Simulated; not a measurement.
# Mg on a Ga site in GaP, part 3 of 4

Aim: make a Mg on a Ga site in a supercell of 32 atoms of GaP, relax it, in the charges 0, -1, and find its formation energy, moment and surroundings.

DFT LDA, scalar-relativistic, plane waves, PAW. Earlier steps stand in the parts before.

## 9. The output, continued: Mg on a Ga site (a), charge +0, atoms relaxed at the host's cell

The log, continued (excerpt; [...] marks lines left out):

```text
SCF iter   4: F=—  HF=-69133.764394 eV  |F-HF|=—  |Δ(HF+E_count)|=   1.34e-3  Δρ=2.57e-4 (↑2.57e-4 ↓1.97e-4)  dr2=8.58e-4  dr2_m=1.62e-4  M=0.500 μB ∫|m|=0.508 μB  β_m=0.55  ethr=5.82e-6  ⟨swp⟩=2.8  Hψ=1506  notcnv=0  defer=196
[...]
relax step   3: F+E_penalty+E_count = -69133.76444662 eV  Δ(F+E_penalty+E_count) = -8.833e-2 eV  max|allowed force component| = 3.559e-2 eV/Å  Δτ_max = 0.0818 Å  (9 SCF iters, dr2 threshold 3.58e-5 eV, accepted)
[...]
  atom   2  Ga    -0.00288578    -0.00096118     0.00390954
  atom   3  Ga     0.00035547    -0.00121661     0.00400425
  atom   4  Ga     0.00099179     0.00042374     0.00109709
  atom   5  Ga     0.00213186    -0.00305556    -0.00756804
  atom   6  Ga     0.00519969    -0.00151107    -0.00658525
  atom   7  Ga     0.00154552     0.00377901     0.00005035
  atom   8  Ga    -0.00342048    -0.00199618    -0.00224060
[...]
--- Band table (eV; the first three rows and the last of 8) ---
[...]
```

## 10. More of the same log: Mg on a Ga site (a), charge +0, atoms relaxed at the host's cell

The log, continued:

```text
  k-point 1 ↑: bands = ["-66.8580", "-34.2901", "-34.2893", "-34.2892", "-7.7118", "-7.7117", "-7.7086", "-7.6964", "-7.6935", "-7.6929", "-7.6908", "-7.6853", "-7.6803", "-7.6799", "-7.6776", "-7.6714", "-7.6628", "-7.6486", "-7.6479", "-7.6160", "-7.5862", "-7.5860", "-7.5734", "-7.5725", "-7.5715", "-7.5707", "-7.5703", "-7.5697", "-7.5687", "-7.5684", "-7.5673", "-7.5652", "-7.5650", "-7.5628", "-7.5624", "-7.5611", "-7.5592", "-7.5589", "-7.5550", "-7.5459", "-7.5453", "-7.5451", "-7.5412", "-7.5396", "-7.5393", "-7.5355", "-7.5354", "-7.5320", "-7.5305", "-7.5205", "-7.5169", "-7.5156", "-7.5068", "-7.5053", "-7.5008", "-7.5000", "-7.4985", "-7.4984", "-7.4929", "-7.4925", "-7.4900", "-7.4890", "-7.4886", "-7.4873", "-7.4865", "-7.4847", "-7.4823", "-7.4819", "-7.4815", "-7.4803", "-7.4766", "-7.4756", "-7.4751", "-7.4742", "-7.4726", "-7.4722", "-7.4685", "-7.4634", "-7.4624", "-5.3159", "-4.3552", "-4.3152", "-4.3145", "-4.1178", "-3.5646", "-3.5395", "-3.5381", "-3.4483", "-3.1885", "-2.8527", "-2.8086", "-2.8077", "-2.5488", "-2.3803", "-2.3789", "0.2158", "0.3218", "0.6634", "0.6828", "0.6829", "0.7248", "0.8026", "0.8336", "0.8357", "1.2801", "2.0193", "2.6474", "2.7036", "2.7039", "3.0203", "3.0809", "3.1312", "3.1314", "3.5770", "3.8184", "3.9221", "3.9227", "3.9549", "4.5641", "4.5647", "4.5714", "4.6241", "4.6244", "4.6262", "4.6505", "4.7068", "4.7164", "4.7166", "4.8963", "4.9888", "4.9892", "5.3524", "5.6738", "5.7845", "5.8232", "5.8237", "5.8768", "5.9517", "6.0431", "6.1300", "6.1305", "6.5948", "6.5963", "8.6769", "9.5155", "9.7529", "9.7540", "9.7834", "9.7840", "9.8170", "9.9761", "10.0050", "10.0684", "10.2298", "10.3688", "10.4368", "10.4379", "10.5415", "10.7260", "10.7273", "10.7436", "10.7632", "11.1131", "11.2277", "11.3096", "11.3104", "11.6294", "11.7504", "11.7523", "11.8390", "11.9998", "11.9999", "12.0101", "12.1971", "12.2644"]
[... 2 lines left out ...]
--- Relaxed structure (5 steps of the walk, 5 accepted, 0 SCFs on fresh bases) ---
  F+E_penalty+E_count = -69133.76549278 eV   max|allowed force component| = 1.022e-2 eV/Å
  atoms:
    - { symbol: Mg, position: [0.24969243412232578, -0.0006245576665470653, 0.7489992003391801] }
    - { symbol: Ga, position: [0.5020037828133623, 0.7488694533258042, 0.7492237862028388] }
    - { symbol: Ga, position: [0.7497111241900496, 0.4994815011166239, 0.7491549495360631] }
    - { symbol: Ga, position: [0.7496804813427511, -0.000494367611279023, 0.2491063577730892] }
    - { symbol: Ga, position: [-0.0008224768405029614, 0.9995326232919481, 0.0016324263785063575] }
    - { symbol: Ga, position: [0.24963608319793307, 0.7490794236129183, 0.0016556862697547636] }
    - { symbol: Ga, position: [0.5001650946708761, 0.5025010813081525, -0.0002826710532389193] }
    - { symbol: Ga, position: [0.7527688858187425, 0.25037320184795925, 1.4033404853563969e-5] }
    - { symbol: Ga, position: [-0.0007301406106864361, 0.25212390406827223, 0.7492572712842647] }
    - { symbol: Ga, position: [0.5019524972286612, -0.0004727235684840233, 0.49845667726731774] }
    - { symbol: Ga, position: [0.7467413495362958, 0.7472274289004556, 0.4968765794656107] }
    - { symbol: Ga, position: [-0.00269305235889733, 0.7472226535741848, 0.2462338991998751] }
    - { symbol: Ga, position: [0.24975772131869942, 0.49962908721988475, 0.24927313746620092] }
    - { symbol: Ga, position: [0.500255394736342, 0.25016130845518153, 0.252190784076191] }
    - { symbol: Ga, position: [-0.002789331508101379, 0.4965409024199149, 0.49679661898334093] }
    - { symbol: Ga, position: [0.2496832400606236, 0.25215803033337714, 0.4987683000831885] }
    - { symbol: P, position: [0.24985172399420624, -0.00037825328351541454, 0.011613115680227215] }
    - { symbol: P, position: [0.500300172230354, 0.752029676517462, -0.00010012921297861133] }
    - { symbol: P, position: [0.7478503446711373, 0.49783082999655326, -0.003313328531973303] }
    - { symbol: P, position: [0.7516603685300214, -0.00035158789904524146, 0.4985521495709435] }
    - { symbol: P, position: [-0.000891209509297497, -0.00035587269275441646, 0.25107351210024875] }
    - { symbol: P, position: [0.24964486796871824, 0.7488276895191195, 0.2509655871874944] }
    - { symbol: P, position: [0.4972325435903177, 0.4977754912582503, 0.24737316439714063] }
    - { symbol: P, position: [0.747841440479333, 0.24700702243560754, 0.24741752993355828] }
    - { symbol: P, position: [0.002311357581294332, 0.25023650497017563, -0.00012457902654131048] }
    - { symbol: P, position: [0.5128188502771072, -0.00037027493521879506, 0.7492497462882] }
    - { symbol: P, position: [0.7516186214917617, 0.7488636711880055, 0.7492309063281619] }
    - { symbol: P, position: [-0.012860877356858341, 0.7368817371209346, 0.4865165875284214] }
    - { symbol: P, position: [0.24964572949780284, 0.5014164556821648, 0.49848386089464897] }
    - { symbol: P, position: [0.5002935768936095, 0.25025248595014893, 0.501659670941053] }
    - { symbol: P, position: [-0.000913087341663385, 0.5014497630806194, 0.749233462399362] }
    - { symbol: P, position: [0.24980696718368006, 0.2618831069631236, 0.7491779275449958] }
--- Löwdin populations: 32 sites ---
  site symbol       q [e]    m [muB]
     0     Mg      8.6095    -0.0009
     1     Ga     13.0076     0.0015
     2     Ga     13.0076     0.0024
     3     Ga     13.0077     0.0023
     4     Ga     13.0073     0.0014
     5     Ga     13.0074     0.0018
     6     Ga     13.0073     0.0017
     7     Ga     13.0075     0.0014
     8     Ga     13.0072     0.0014
     9     Ga     13.0076     0.0015
    10     Ga     13.0073     0.0013
    11     Ga     13.0075     0.0017
    12     Ga     13.0077     0.0024
    13     Ga     13.0073     0.0017
    14     Ga     13.0075     0.0017
    15     Ga     13.0074     0.0018
    16      P      5.2696     0.0695
    17      P      4.9408     0.0180
    18      P      4.9405     0.0171
    19      P      4.9400     0.0145
    20      P      4.9406     0.0173
    21      P      4.9407     0.0178
    22      P      4.9404     0.0166
    23      P      4.9405     0.0171
    24      P      4.9400     0.0145
    25      P      5.2643     0.0577
    26      P      4.9399     0.0146
    27      P      5.2686     0.0670
    28      P      4.9408     0.0181
    29      P      4.9408     0.0177
    30      P      4.9406     0.0176
    31      P      5.2702     0.0707
  spilling = 0.003229 (of n_electrons = 285.000000)
```

Run time: 8.9 min. Hardware: 4 threads of Arm Neoverse N1, shared host; peak memory 2.4 GiB.

Step by step:

```
step  energy from step 1 (eV/cell)  largest force component (eV/Å)
   1                        0.0000                          2.4097
   2                       -0.6116                          0.7569
   3                       -0.6999                          0.0356
   4                       -0.6999                          0.0354
   5                       -0.7010                          0.0102
```

Step 1 is the start. Step 4 solves the same geometry again.

Largest move: P32, 0.25 Å.

Total moment 0.50 μB. The largest moments inside atomic spheres (μB): no single atom.

The maps below use the cell's axes, with the origin moved to put the defect at the centre.

Density in a lattice plane of the grid's cell (edges 9.34 and 9.34 Å, at 0.510 of the third edge), which holds Mg and Ga and P.

Values in e/Å³, 12 rows by 12 columns:
```
 1.11  0.28  0.54  0.80  0.32  0.07  0.09  0.14  0.07  0.02  0.09  0.47
 0.05  0.07  0.24  0.72  0.49  0.31  0.61  0.58  0.13  0.03  0.06  0.11
-0.01  0.05  0.57 43.45  1.20  0.77  0.07  0.59  0.09  0.01  0.03  0.03
 0.03  0.08  0.46  1.07  0.26  0.50  0.73  0.26  0.05  0.06  0.10  0.07
 0.04  0.06  0.10  0.07  0.06  0.15  0.34  0.17  0.18  0.48  0.55  0.17
 0.02  0.03  0.03  0.01  0.03  0.23 25.83  0.83  0.60  0.16  0.61  0.14
 0.07  0.10  0.06  0.03  0.05  0.18  0.84  0.15  0.48  0.78  0.43  0.08
 0.50  0.52  0.13  0.03  0.05  0.06  0.04  0.06  0.22  0.72  0.49  0.24
 0.05  0.60  0.09  0.01  0.03  0.03  0.01  0.05  0.55 38.83  1.24  0.73
 0.84  0.35  0.07  0.07  0.10  0.06  0.03  0.08  0.46  1.16  0.29  0.54
 0.73  0.46  0.25  0.52  0.52  0.13  0.03  0.06  0.10  0.06  0.07  0.23
47.65  1.13  0.77  0.03  0.58  0.09  0.01  0.04  0.04  0.00  0.06  0.58
```
Columns run along the first of these edges and rows up along the second, over one cell in 12 and 12 even steps from the bottom left corner. Atoms in the plane (fractional): Mg at (0.51, 0.49), Ga at (0.00, 0.99), Ga at (0.25, 0.75), Ga at (0.76, 0.24), P at (0.51, 0.76), P at (0.01, 0.24), P at (0.25, 1.00), P at (0.77, 0.49).

ELF in the same plane.

Ten even steps from ' ' (0.00) to '@' (0.93):
```
  ..--%%@@----####==..    ......        ..::::  
::::==##%%@@@@%%**::..--++****==::      ..::::::
::..::==****==--::--**####%%%%**--      ..::::::
      ::--::....::++%%##::::****--              
      ::::  --  ::##@@--  ..****::              
    ..::::    ..--%%%%****@@%%**..              
    ..::::::::::==##%%@@@@@@##--..::----==--::  
    ..::::::....::++####--..  ..++##########++..
                  ::....--==..::@@@@++::**%%++..
                      ==::--::++@@##    ++##++..
                    ..====--..%%@@**..++%%##::  
::====--::      ....        ==%%%%%%@@@@##==....
**##%%**--      ......    ..::==****++==----==**
--==####==                    ::--::....::==%%%%
    ****::                    ::::..::  ::**@@==
::**%%++..                  ..::::    ..--%%@@--
@@@@##--....--====--::      ..::::::::::==##%%@@
++------==**####%%**--      ..::::::::..::==**##
....::==%%%%----####--                    ::--::
==  ::**@@--    ****::                    ::::  
```
Columns run along the first of these edges and rows up along the second, over one cell in 24 and 20 even steps from the bottom left corner. Atoms in the plane (fractional): Mg at (0.51, 0.49), Ga at (0.00, 0.99), Ga at (0.25, 0.75), Ga at (0.76, 0.24), P at (0.51, 0.76), P at (0.01, 0.24), P at (0.25, 1.00), P at (0.77, 0.49).

Both are smooth fields of the valence electrons: close to the nuclei they are not physical.

Spin density (up less down) in a lattice plane of the grid's cell (edges 9.34 and 9.34 Å, at 0.510 of the third edge), which holds Mg and Ga and P.

Ten even steps from ' ' (0.00 e/Å³) to '@' (0.02 e/Å³):
```
            ::::..                              
          ::--::        ..::..                  
          ....      ..--++**--..                
                    ::++++--::                  
            ..    ..::..  ::::                  
                    ::++@@@@==..                
                  ..--##@@**::                  
                    ::----::      ..........    
                              ..--++--..----..  
                        ..  ..--##%%....++--..  
                        ..  ..--**++..--==::    
                              ..::::::::..      
                                    ..          
                                            ....
    ..                              ..    ..::::
  ....                                    ....  
  ..                                            
            ....                                
        ..::::                                  
..      ..                                      
```
Columns run along the first of these edges and rows up along the second, over one cell in 24 and 20 even steps from the bottom left corner. Atoms in the plane (fractional): Mg at (0.51, 0.49), Ga at (0.00, 0.99), Ga at (0.25, 0.75), Ga at (0.76, 0.24), P at (0.51, 0.76), P at (0.01, 0.24), P at (0.25, 1.00), P at (0.77, 0.49).

Maxima of ELF outside the ion cores: 0.95 on the P–Mg line, 1.1 Å from P; 0.94 in the shell around P, 0.7 Å from P; 0.92 on the P–Ga line, 0.7 Å from P.

## 11. Relaxing the defect, charge -1

The start is the relaxed geometry of the nearest charge, nudged a little.

input.yaml

```yaml
crystal:
  lattice:
    - [5.3913102379, 5.3913102379, -5.3913102379]
    - [-5.3913102379, -5.3913102379, -5.3913102379]
    - [-5.3913102379, 5.3913102379, 5.3913102379]
  atoms:
    - { symbol: Mg, position: [0.2454230218, -0.004694962, 0.745141117] }
    - { symbol: Ga, position: [0.5020037828, 0.7488694533, 0.7492237862] }
    - { symbol: Ga, position: [0.7497111242, 0.4994815011, 0.7491549495] }
    - { symbol: Ga, position: [0.7496804813, -0.0004943676, 0.2491063578] }
    - { symbol: Ga, position: [-0.0008224768, 0.9995326233, 0.0016324264] }
    - { symbol: Ga, position: [0.2496360832, 0.7490794236, 0.0016556863] }
    - { symbol: Ga, position: [0.5001650947, 0.5025010813, -0.0002826711] }
    - { symbol: Ga, position: [0.7527688858, 0.2503732018, 1.40334e-05] }
    - { symbol: Ga, position: [-0.0007301406, 0.2521239041, 0.7492572713] }
    - { symbol: Ga, position: [0.5019524972, -0.0004727236, 0.4984566773] }
    - { symbol: Ga, position: [0.7467413495, 0.7472274289, 0.4968765795] }
    - { symbol: Ga, position: [-0.0026930524, 0.7472226536, 0.2462338992] }
    - { symbol: Ga, position: [0.2497577213, 0.4996290872, 0.2492731375] }
    - { symbol: Ga, position: [0.5002553947, 0.2501613085, 0.2521907841] }
    - { symbol: Ga, position: [-0.0027893315, 0.4965409024, 0.496796619] }
    - { symbol: Ga, position: [0.2496832401, 0.2521580303, 0.4987683001] }
    - { symbol: P, position: [0.2509981592, 0.0009603254, 0.0114038544] }
    - { symbol: P, position: [0.5003001722, 0.7520296765, -0.0001001292] }
    - { symbol: P, position: [0.7478503447, 0.49783083, -0.0033133285] }
    - { symbol: P, position: [0.7516603685, -0.0003515879, 0.4985521496] }
    - { symbol: P, position: [-0.0008912095, -0.0003558727, 0.2510735121] }
    - { symbol: P, position: [0.249644868, 0.7488276895, 0.2509655872] }
    - { symbol: P, position: [0.4972325436, 0.4977754913, 0.2473731644] }
    - { symbol: P, position: [0.7478414405, 0.2470070224, 0.2474175299] }
    - { symbol: P, position: [0.0023113576, 0.250236505, -0.000124579] }
    - { symbol: P, position: [0.5166381032, 0.0050308449, 0.7533461357] }
    - { symbol: P, position: [0.7516186215, 0.7488636712, 0.7492309063] }
    - { symbol: P, position: [-0.0144031348, 0.7356874397, 0.4845894669] }
    - { symbol: P, position: [0.2496457295, 0.5014164557, 0.4984838609] }
    - { symbol: P, position: [0.5002935769, 0.250252486, 0.5016596709] }
    - { symbol: P, position: [-0.0009130873, 0.5014497631, 0.7492334624] }
    - { symbol: P, position: [0.2480202922, 0.2563003291, 0.7433858697] }
  host:
    lattice:
      - [0.0, 2.6956551189, 2.6956551189]
      - [2.6956551189, 0.0, 2.6956551189]
      - [2.6956551189, 2.6956551189, 0.0]
    atoms:
      - { symbol: Ga, position: [0.0, 0.0, 0.0] }
      - { symbol: P, position: [0.75, 0.75, 0.75] }
total_charge: -1
basis:
  ecutwfc: 420
  xc_grid: 2
kpoints:
  mp_grid: { grid: [2, 2, 2], shift: [0.5, 0.5, 0.5] }
hamiltonian:
  xc: lda
scf:
  occupations: { method: gaussian, width: 0.01 }
output:
  forces: true
  stress: false
  eigenvalues: true
  charged_corrections:
    defect_position: [0.25, 0.0, 0.75]
    epsilon: [[12.4889, 0.0, 0.0], [0.0, 12.4889, 0.0], [0.0, 0.0, 12.4889]]
  write_density: true
  write_potential: true
  elf: true
  volumetric_format: npy
relax:
  adjacent_minimum: "off"
  f_tol: 0.025
  max_steps: 45
```

The run is started by

```console
$ dft run input.yaml --threads 4 --pin off --max-ram 8192MiB --backend cpu --events-out ev --progress --plain --runs-dir out
```

Output (excerpt; [...] marks lines left out):

```text
Warning: RAYON_NUM_THREADS=4 ignored (pool sized by the plan → 4); use --threads N
[...]
[... 5 set-up lines as earlier in the session ...]
[...]
Crystal: 32 atoms, lattice volume = 626.820 Å³
[...]
--- Charged-cell corrections in eV (Makov–Payne, q = -1.000 e, ε = 12.489) ---
  F (periodic)     = -69127.034548  (uncorrected; the corrections below are reported, never added to it)
[...]
  F Makov-Payne    = -69126.839975  (F + E_corr1; no measured alignment; for a localised charge, not one spread in a band: unchecked)
  no potential alignment in this run, which stands beside a crystal: run the host's input off dft write-host-input, and read the two finished runs by dft place-levels (neither reads a slab, a wire or a sheet, whose cell leaves a vacuum)
--- Band table (eV) ---
```

(Continued in part 4 of 4.)
